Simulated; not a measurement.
# ScAl: a two-dimensional strain map, part 2 of 3

The task, for ScAl: map the energy over biaxial and axial strain.

DFT PBEsol, scalar-relativistic, plane waves, PAW. The steps go on from the part before.

## Step 18: p = -0.025, q = -0.050

input.yaml reads:

```yaml
crystal:
  lattice:
    - [3.2860902458, 0.0, 0.0]
    - [0.0, 3.2860902458, 0.0]
    - [0.0, 0.0, 3.2018315215]
  atoms:
    - { symbol: Sc, position: [0.5, 0.5, 0.5] }
    - { symbol: Al, position: [0.0, 0.0, 0.0] }
basis:
  ecutwfc: 420
kpoints:
  mp_grid: { grid: [14, 14, 14] }
hamiltonian:
  xc: pbesol
scf:
  occupations: { method: gaussian, width: 0.15 }
output:
  forces: true
  stress: true
  eigenvalues: true
```

On the command line:

```sh
dft run input.yaml --threads 1 --pin off --max-ram 2560MiB --backend cpu --events-out ev --progress --plain --runs-dir out
```

Log (excerpt; [...] marks lines left out):

```text
[...]
SCF converged after 6 iterations
Free energy (F): -2636.790623 eV
[...]
E sigma→0 (E₀):  -2636.786843 eV
Entropy (-TS):   -0.007560 eV (-3.780 meV/atom)
Fermi energy:    10.731097 eV
[...]
--- Forces (eV/Å), atoms counted from 1 ---
  atom   1  Sc     0.00000000     0.00000000     0.00000000
  atom   2  Al    -0.00000000    -0.00000000     0.00000000
[...]
--- Stress (GPa, compression-positive) ---
        7.230404       0.000000       0.000000
        0.000000       7.230404       0.000000
        0.000000       0.000000       8.225343
  P = ⅓ Tr σ = 7.5621 GPa (75.621 kbar)
--- Band table (eV; the first three rows and the last of 288) ---
  k-point 0: bands = ["-38.1960", "-16.8820", "-16.8820", "-16.8431", "1.9015", "9.8443", "9.9199", "13.6587", "13.8159", "13.8159", "14.7077"]
[...]
```

Run time: 13 s. Hardware: 1 thread of Intel Xeon at 2.50GHz (Skylake/Cascade Lake), shared host; peak memory 0.41 GiB.

## Step 19: At p = -0.025, q = 0.000

input.yaml: that of step 18 with these lines changed.

```diff
@@ -4,3 +4,3 @@
     - [0.0, 3.2860902458, 0.0]
-    - [0.0, 0.0, 3.2018315215]
+    - [0.0, 0.0, 3.37034897]
   atoms:
```

On the command line:

```sh
dft run input.yaml --threads 1 --pin off --max-ram 2560MiB --backend cpu --events-out ev --progress --plain --runs-dir out
```

Log (excerpt; [...] marks lines left out):

```text
Warning: RAYON_NUM_THREADS=1 ignored (pool sized by the plan → 1); use --threads N
[...]
[... 4 set-up lines as earlier in the session ...]
[...]
Crystal: 2 atoms, lattice volume = 36.394 Å³
[...]
  atom   1  Sc     0.00000000    -0.00000000    -0.00000000
  atom   2  Al    -0.00000000     0.00000000     0.00000000
[...]
--- Stress (GPa, compression-positive) ---
        2.589584       0.000000       0.000000
        0.000000       2.589584       0.000000
        0.000000       0.000000       2.019546
  P = ⅓ Tr σ = 2.3996 GPa (23.996 kbar)
--- Band table (eV; the first three rows and the last of 288) ---
  k-point 0: bands = ["-38.9593", "-17.6566", "-17.6235", "-17.6235", "1.4760", "9.3253", "9.3983", "12.9433", "12.9433", "13.0792", "13.6619"]
[...]
```

It took 13 s on 1 thread of Intel Xeon at 2.50GHz (Skylake/Cascade Lake), shared host; peak memory 0.42 GiB.

## Step 20: Variant: hubbard.sites [{species: Sc, l: d, u_eff: 6.0}], hubbard.double_counting fll, eigensolver.kind davidson

input.yaml: that of step 19 with these lines changed.

```diff
@@ -14,7 +14,9 @@
   xc: pbesol
+  hubbard: { sites: [{ species: Sc, l: d, u_eff: 6.0 }], double_counting: fll }
 scf:
   occupations: { method: gaussian, width: 0.15 }
+  eigensolver: { kind: davidson }
 output:
   forces: true
+  eigenvalues: true
   stress: true
-  eigenvalues: true
```

On the command line:

```sh
dft run input.yaml --threads 1 --pin off --max-ram 2560MiB --backend cpu --events-out ev --progress --plain --runs-dir out
```

Log (excerpt; [...] marks lines left out):

```text
Warning: RAYON_NUM_THREADS=1 ignored (pool sized by the plan → 1); use --threads N
Sc: projections on atomic orbitals take those of the free atom [Ne] 3s2 3p6 3d1 4s2, of charge +0.00 (hamiltonian.pseudopotentials.projection_atoms); the dataset's partial waves leave at most 3.7e-7 of an orbital's norm unspanned inside its sphere
[...]
  atom   2  Al    -0.00000000     0.00000000     0.00000000
[...]
--- Stress (GPa, compression-positive) ---
       11.754827       0.000000       0.000000
        0.000000      11.754827       0.000000
        0.000000       0.000000      11.679371
  P = ⅓ Tr σ = 11.7297 GPa (117.297 kbar)
--- Band table (eV; the first three rows and the last of 288) ---
  k-point 0: bands = ["-40.1972", "-18.8258", "-18.7853", "-18.7853", "1.5822", "10.5876", "10.6191", "13.7904", "14.0907", "14.0907", "14.2293"]
[...]
Occupation matrices written to <dir>
```

It took 31 s on 1 thread of Intel Xeon at 2.50GHz (Skylake/Cascade Lake), shared host; peak memory 0.47 GiB.

| run | ending | energy change | pressure (GPa) | gap (eV) | force (eV/Å) | cycles | time |
| --- | --- | --- | --- | --- | --- | --- | --- |
| step 19 | converged | 0 | 2.4 | 0.00 | 0.00 | 6 | 13 s |
| variant | converged | +2.32 eV/atom (U changed: no physical gain or loss) | 11.7 | 0.00 | 0.00 | 8 | 31 s |

Changing the Hubbard U and solver moves the energy by +2.32 eV/atom, and the pressure goes from 2.4 to 11.7 GPa. The U term adds an energy of its own, so the shift says nothing about which run is better. Cost: 8 SCF cycles against 6, 31 s against 13 s.

## Step 21: Point p = -0.025, q = 0.050

input.yaml: that of step 19 with these lines changed.

```diff
@@ -4,3 +4,3 @@
     - [0.0, 3.2860902458, 0.0]
-    - [0.0, 0.0, 3.37034897]
+    - [0.0, 0.0, 3.5388664185]
   atoms:
```

On the command line:

```sh
dft run input.yaml --threads 1 --pin off --max-ram 2560MiB --backend cpu --events-out ev --progress --plain --runs-dir out
```

Log (excerpt; [...] marks lines left out):

```text
[...]
SCF converged after 6 iterations
Free energy (F): -2636.843869 eV
[...]
E sigma→0 (E₀):  -2636.839155 eV
Entropy (-TS):   -0.009429 eV (-4.714 meV/atom)
Fermi energy:    9.542503 eV
[...]
--- Forces (eV/Å), atoms counted from 1 ---
  atom   1  Sc     0.00000000    -0.00000000    -0.00000000
  atom   2  Al    -0.00000000     0.00000000     0.00000000
[...]
--- Stress (GPa, compression-positive) ---
       -1.186243       0.000000       0.000000
        0.000000      -1.186243       0.000000
        0.000000       0.000000      -2.168392
  P = ⅓ Tr σ = -1.5136 GPa (-15.136 kbar)
--- Band table (eV; the first three rows and the last of 288) ---
  k-point 0: bands = ["-39.6687", "-18.3964", "-18.3124", "-18.3124", "1.0931", "8.7621", "8.9724", "12.1730", "12.1730", "12.1886", "12.5244"]
[...]
```

Wall time 14 s (1 thread of Intel Xeon at 2.50GHz (Skylake/Cascade Lake), shared host); peak memory 0.42 GiB.

## Step 22: Changed: xc_grid 1

input.yaml: that of step 21 with these lines changed.

```diff
@@ -10,2 +10,3 @@
   ecutwfc: 420
+  xc_grid: 1
 kpoints:
@@ -18,3 +19,3 @@
   forces: true
+  eigenvalues: true
   stress: true
-  eigenvalues: true
```

On the command line:

```sh
dft run input.yaml --threads 1 --pin off --max-ram 2560MiB --backend cpu --events-out ev --progress --plain --runs-dir out
```

Log (excerpt; [...] marks lines left out):

```text
Warning: RAYON_NUM_THREADS=1 ignored (pool sized by the plan → 1); use --threads N
[...]
[... 4 set-up lines as earlier in the session ...]
[...]
Crystal: 2 atoms, lattice volume = 38.214 Å³
Basis set: ecut = 420 eV, 755 PW (Γ)
[...]
  atom   1  Sc     0.00000000    -0.00000000    -0.00000000
  atom   2  Al    -0.00000000     0.00000000     0.00000000
[...]
--- Stress (GPa, compression-positive) ---
       -1.186742       0.000000       0.000000
        0.000000      -1.186742       0.000000
        0.000000       0.000000      -2.165869
  P = ⅓ Tr σ = -1.5131 GPa (-15.131 kbar)
--- Band table (eV; the first three rows and the last of 288) ---
  k-point 0: bands = ["-39.6687", "-18.3964", "-18.3124", "-18.3124", "1.0931", "8.7621", "8.9724", "12.1730", "12.1730", "12.1886", "12.5244"]
[...]
```

It took 12 s on 1 thread of Intel Xeon at 2.50GHz (Skylake/Cascade Lake), shared host; peak memory 0.42 GiB.

| run | ending | energy change | pressure (GPa) | gap (eV) | force (eV/Å) | cycles | time |
| --- | --- | --- | --- | --- | --- | --- | --- |
| step 21 | converged | 0 | -1.5 | 0.00 | 0.00 | 6 | 14 s |
| variant | converged | 0.0 meV/atom | -1.5 | 0.00 | 0.00 | 6 | 12 s |

Changing the numerical grids leaves the energy as it was (0.0 meV/atom).

## Step 23: p = 0.000, q = -0.025

input.yaml: that of step 21 with these lines changed.

```diff
@@ -2,5 +2,5 @@
   lattice:
-    - [3.2860902458, 0.0, 0.0]
-    - [0.0, 3.2860902458, 0.0]
-    - [0.0, 0.0, 3.5388664185]
+    - [3.37034897, 0.0, 0.0]
+    - [0.0, 3.37034897, 0.0]
+    - [0.0, 0.0, 3.2860902458]
   atoms:
```

On the command line:

```sh
dft run input.yaml --threads 1 --pin off --max-ram 2560MiB --backend cpu --events-out ev --progress --plain --runs-dir out
```

Log (excerpt; [...] marks lines left out):

```text
Warning: RAYON_NUM_THREADS=1 ignored (pool sized by the plan → 1); use --threads N
[...]
[... 4 set-up lines as earlier in the session ...]
[...]
Crystal: 2 atoms, lattice volume = 37.328 Å³
[...]
  atom   1  Sc     0.00000000     0.00000000     0.00000000
  atom   2  Al    -0.00000000     0.00000000     0.00000000
[...]
--- Stress (GPa, compression-positive) ---
       -0.020548       0.000000       0.000000
        0.000000      -0.020548       0.000000
        0.000000       0.000000       0.690490
  P = ⅓ Tr σ = 0.2165 GPa (2.165 kbar)
--- Band table (eV; the first three rows and the last of 288) ---
  k-point 0: bands = ["-39.3292", "-18.0152", "-18.0152", "-17.9834", "1.2766", "9.0782", "9.1419", "12.5233", "12.6612", "12.6612", "13.4557"]
[...]
```

Run time: 13 s. Hardware: 1 thread of Intel Xeon at 2.50GHz (Skylake/Cascade Lake), shared host; peak memory 0.42 GiB.

## Step 24: Variant: hubbard.sites [{species: Sc, l: d, u_eff: 3.0}], hubbard.double_counting fll

input.yaml: that of step 23 with these lines changed.

```diff
@@ -14,2 +14,3 @@
   xc: pbesol
+  hubbard: { sites: [{ species: Sc, l: d, u_eff: 3.0 }], double_counting: fll }
 scf:
@@ -18,3 +19,3 @@
   forces: true
+  eigenvalues: true
   stress: true
-  eigenvalues: true
```

On the command line:

```sh
dft run input.yaml --threads 1 --pin off --max-ram 2560MiB --backend cpu --events-out ev --progress --plain --runs-dir out
```

Log (excerpt; [...] marks lines left out):

```text
Warning: RAYON_NUM_THREADS=1 ignored (pool sized by the plan → 1); use --threads N
Sc: projections on atomic orbitals take those of the free atom [Ne] 3s2 3p6 3d1 4s2, of charge +0.00 (hamiltonian.pseudopotentials.projection_atoms); the dataset's partial waves leave at most 3.7e-7 of an orbital's norm unspanned inside its sphere
[...]
  atom   2  Al    -0.00000000    -0.00000000     0.00000000
[...]
--- Stress (GPa, compression-positive) ---
        4.079034       0.000000       0.000000
        0.000000       4.079034       0.000000
        0.000000       0.000000       4.658665
  P = ⅓ Tr σ = 4.2722 GPa (42.722 kbar)
--- Band table (eV; the first three rows and the last of 288) ---
  k-point 0: bands = ["-39.9263", "-18.5776", "-18.5776", "-18.5434", "1.3287", "9.6720", "9.6996", "13.0734", "13.2095", "13.2095", "13.5200"]
[...]
Occupation matrices written to <dir>
```

It took 26 s on 1 thread of Intel Xeon at 2.50GHz (Skylake/Cascade Lake), shared host; peak memory 0.49 GiB.

| run | ending | energy change | pressure (GPa) | gap (eV) | force (eV/Å) | cycles | time |
| --- | --- | --- | --- | --- | --- | --- | --- |
| step 23 | converged | 0 | 0.2 | 0.00 | 0.00 | 6 | 13 s |
| variant | converged | +1.19 eV/atom (U changed: no physical gain or loss) | 4.3 | 0.00 | 0.00 | 8 | 26 s |

Changing the Hubbard U moves the energy by +1.19 eV/atom, and the pressure goes from 0.2 to 4.3 GPa. The U term adds an energy of its own, so the shift says nothing about which run is better. Cost: 8 SCF cycles against 6, 26 s against 13 s.

## Step 25: p = 0.000, q = 0.025

input.yaml: that of step 23 with these lines changed.

```diff
@@ -4,3 +4,3 @@
     - [0.0, 3.37034897, 0.0]
-    - [0.0, 0.0, 3.2860902458]
+    - [0.0, 0.0, 3.4546076942]
   atoms:
```

On the command line:

```sh
dft run input.yaml --threads 1 --pin off --max-ram 2560MiB --backend cpu --events-out ev --progress --plain --runs-dir out
```

Log (excerpt; [...] marks lines left out):

```text
[...]
SCF converged after 7 iterations
Free energy (F): -2636.833368 eV
[...]
E sigma→0 (E₀):  -2636.828620 eV
Entropy (-TS):   -0.009496 eV (-4.748 meV/atom)
Fermi energy:    9.265648 eV
[...]
--- Forces (eV/Å), atoms counted from 1 ---
  atom   1  Sc     0.00000000     0.00000000     0.00000000
  atom   2  Al    -0.00000000     0.00000000     0.00000000
[...]
--- Stress (GPa, compression-positive) ---
       -3.366342       0.000000       0.000000
        0.000000      -3.366342       0.000000
        0.000000       0.000000      -3.752224
  P = ⅓ Tr σ = -3.4950 GPa (-34.950 kbar)
--- Band table (eV; the first three rows and the last of 288) ---
  k-point 0: bands = ["-40.0443", "-18.7373", "-18.7100", "-18.7100", "0.9016", "8.5925", "8.6547", "11.8564", "11.8564", "11.9757", "12.5060"]
[...]
```

It took 14 s on 1 thread of Intel Xeon at 2.50GHz (Skylake/Cascade Lake), shared host; peak memory 0.42 GiB.

## Step 26: A run with other settings

input.yaml: that of step 25 with these lines changed.

```diff
@@ -14,7 +14,9 @@
   xc: pbesol
+  hubbard: { sites: [{ species: Sc, l: f, u_eff: 4.0 }] }
 scf:
   occupations: { method: gaussian, width: 0.15 }
+  max_iter: 80
 output:
   forces: true
+  eigenvalues: true
   stress: true
-  eigenvalues: true
```

On the command line:

```sh
dft run input.yaml --threads 1 --pin off --max-ram 2560MiB --backend cpu --events-out ev --progress --plain --runs-dir out
```

Log:

```text
Error: inconsistent input (hamiltonian.hubbard.sites[].l, hamiltonian.hubbard.sites[].shell): the file of Sc doesn't list 4f, and it can't be added: PBE doesn't bind the shell 4f of the free atom, whose level lies at +1.03 eV. Type an atom or ion with it (hamiltonian.pseudopotentials.projection_atoms), take another file or name another shell
```

Wall time 0.4 s (1 thread of Intel Xeon at 2.50GHz (Skylake/Cascade Lake), shared host); peak memory 0.088 GiB.

## Step 27: What went wrong

The run ended at the input check. The line that matters: «inconsistent input (hamiltonian.hubbard.sites[].l, hamiltonian.hubbard.sites[].shell): the file of Sc doesn't list 4f, and it can't be added: PBE doesn't bind the shell 4f of the free atom, whose level lies at +1.03 eV ...»

In the input, hamiltonian.hubbard.sites is [{species: Sc, l: f, u_eff: 4.0}]. The Hubbard term names a species or shell that the system's potentials don't have.

Fix: delete hamiltonian.hubbard.sites.

## Step 28: p = 0.025, q = -0.050

input.yaml: that of step 25 with these lines changed.

```diff
@@ -2,5 +2,5 @@
   lattice:
-    - [3.37034897, 0.0, 0.0]
-    - [0.0, 3.37034897, 0.0]
-    - [0.0, 0.0, 3.4546076942]
+    - [3.4546076942, 0.0, 0.0]
+    - [0.0, 3.4546076942, 0.0]
+    - [0.0, 0.0, 3.2018315215]
   atoms:
```

On the command line:

```sh
dft run input.yaml --threads 1 --pin off --max-ram 2560MiB --backend cpu --events-out ev --progress --plain --runs-dir out
```

Log (excerpt; [...] marks lines left out):

```text
Warning: RAYON_NUM_THREADS=1 ignored (pool sized by the plan → 1); use --threads N
[...]
[... 4 set-up lines as earlier in the session ...]
[...]
Crystal: 2 atoms, lattice volume = 38.212 Å³
[...]
  atom   1  Sc     0.00000000     0.00000000     0.00000000
  atom   2  Al    -0.00000000    -0.00000000     0.00000000
[...]
--- Stress (GPa, compression-positive) ---
       -2.310997       0.000000       0.000000
        0.000000      -2.310997       0.000000
        0.000000       0.000000       0.191065
  P = ⅓ Tr σ = -1.4770 GPa (-14.770 kbar)
--- Band table (eV; the first three rows and the last of 288) ---
  k-point 0: bands = ["-39.6689", "-18.3702", "-18.3702", "-18.2787", "1.0932", "8.7857", "8.9447", "12.0120", "12.4305", "12.4305", "12.7032"]
[...]
```

Wall time 13 s (1 thread of Intel Xeon at 2.50GHz (Skylake/Cascade Lake), shared host); peak memory 0.42 GiB.

## Step 29: Point p = 0.025, q = 0.000

input.yaml: that of step 28 with these lines changed.

```diff
@@ -4,3 +4,3 @@
     - [0.0, 3.4546076942, 0.0]
-    - [0.0, 0.0, 3.2018315215]
+    - [0.0, 0.0, 3.37034897]
   atoms:
```

On the command line:

```sh
dft run input.yaml --threads 1 --pin off --max-ram 2560MiB --backend cpu --events-out ev --progress --plain --runs-dir out
```

Log (excerpt; [...] marks lines left out):

```text
Warning: RAYON_NUM_THREADS=1 ignored (pool sized by the plan → 1); use --threads N
[...]
[... 4 set-up lines as earlier in the session ...]
[...]
Crystal: 2 atoms, lattice volume = 40.223 Å³
[...]
  atom   1  Sc     0.00000000     0.00000000     0.00000000
  atom   2  Al    -0.00000000     0.00000000     0.00000000
[...]
--- Stress (GPa, compression-positive) ---
       -5.221046       0.000000       0.000000
        0.000000      -5.221046       0.000000
        0.000000       0.000000      -4.705024
  P = ⅓ Tr σ = -5.0490 GPa (-50.490 kbar)
--- Band table (eV; the first three rows and the last of 288) ---
  k-point 0: bands = ["-40.3905", "-19.0733", "-19.0733", "-19.0470", "0.7254", "8.3615", "8.4145", "11.4689", "11.5898", "11.5898", "12.3233"]
[...]
```

Wall time 15 s (1 thread of Intel Xeon at 2.50GHz (Skylake/Cascade Lake), shared host); peak memory 0.43 GiB.

## Step 30: Variant: ecutwfc 250 eV, occupations.method fermi_dirac, occupations.width 0.005, lower_state_search standard

input.yaml: that of step 29 with these lines changed.

```diff
@@ -9,3 +9,3 @@
 basis:
-  ecutwfc: 420
+  ecutwfc: "250 eV"
 kpoints:
@@ -15,6 +15,7 @@
 scf:
-  occupations: { method: gaussian, width: 0.15 }
+  occupations: { method: fermi_dirac, width: 0.005 }
+  lower_state_search: standard
 output:
   forces: true
+  eigenvalues: true
   stress: true
-  eigenvalues: true
```

On the command line:

```sh
dft run input.yaml --threads 1 --pin off --max-ram 2560MiB --backend cpu --events-out ev --progress --plain --runs-dir out
```

Log (excerpt; [...] marks lines left out):

```text
Warning: basis.ecutwfc = 250 eV is below the records' recommended 420 eV, and the density's cutoff is lower with it unless basis.ecutrho_ratio is high enough to keep the records' density cutoff: compare with a run at a higher cutoff
Warning: RAYON_NUM_THREADS=1 ignored (pool sized by the plan → 1); use --threads N
[...]
[... 4 set-up lines as earlier in the session ...]
[...]
Entropy (-TS):   -0.000066 eV (-0.033 meV/atom)
Fermi energy:    9.014956 eV
[...]
--- Forces (eV/Å), atoms counted from 1 ---
  atom   1  Sc     0.00000000    -0.00000000     0.00000000
  atom   2  Al     0.00000000     0.00000000     0.00000000
[...]
--- Stress (GPa, compression-positive) ---
       -4.458865       0.000000       0.000000
        0.000000      -4.458865       0.000000
        0.000000       0.000000      -3.867416
  P = ⅓ Tr σ = -4.2617 GPa (-42.617 kbar)
--- Band table (eV; the first three rows and the last of 288) ---
  k-point 0: bands = ["-40.5145", "-19.1230", "-19.1230", "-19.1065", "0.7223", "8.3794", "8.4262", "11.4968", "11.6057", "11.6057", "12.3893"]
[...]
```

It took 12 s on 1 thread of Intel Xeon at 2.50GHz (Skylake/Cascade Lake), shared host; peak memory 0.37 GiB.

| run | ending | energy change | pressure (GPa) | gap (eV) | force (eV/Å) | cycles | time |
| --- | --- | --- | --- | --- | --- | --- | --- |
| step 29 | converged | 0 | -5.0 | 0.00 | 0.00 | 7 | 15 s |
| variant | converged | +211.8 meV/atom (σ→0) | -4.3 | 0.00 | 0.00 | 7 | 12 s |

Changing the cutoff, smearing and search for lower states moves the energy by +211.8 meV/atom (σ→0 values), and the pressure goes from -5.0 to -4.3 GPa. The log warns that the cutoff is under what these potentials recommend, so the shift holds truncation error.

## Step 31: At p = 0.025, q = 0.050

input.yaml: that of step 29 with these lines changed.

```diff
@@ -4,3 +4,3 @@
     - [0.0, 3.4546076942, 0.0]
-    - [0.0, 0.0, 3.37034897]
+    - [0.0, 0.0, 3.5388664185]
   atoms:
```

On the command line:

```sh
dft run input.yaml --threads 1 --pin off --max-ram 2560MiB --backend cpu --events-out ev --progress --plain --runs-dir out
```

Log (excerpt; [...] marks lines left out):

```text
[...]
SCF converged after 6 iterations
Free energy (F): -2636.726539 eV
[...]
E sigma→0 (E₀):  -2636.721118 eV
Entropy (-TS):   -0.010843 eV (-5.421 meV/atom)
Fermi energy:    8.465514 eV
[...]
--- Forces (eV/Å), atoms counted from 1 ---
  atom   1  Sc     0.00000000     0.00000000     0.00000000
  atom   2  Al    -0.00000000    -0.00000000     0.00000000
[...]
--- Stress (GPa, compression-positive) ---
       -7.593438       0.000000       0.000000
        0.000000      -7.593438       0.000000
        0.000000       0.000000      -7.854190
  P = ⅓ Tr σ = -7.6804 GPa (-76.804 kbar)
--- Band table (eV; the first three rows and the last of 288) ---
  k-point 0: bands = ["-41.0586", "-19.7457", "-19.7230", "-19.7230", "0.3933", "7.9067", "7.9592", "10.8475", "10.8475", "10.9523", "11.4583"]
[...]
```

It took 14 s on 1 thread of Intel Xeon at 2.50GHz (Skylake/Cascade Lake), shared host; peak memory 0.43 GiB.

[end of part 2 of 3]
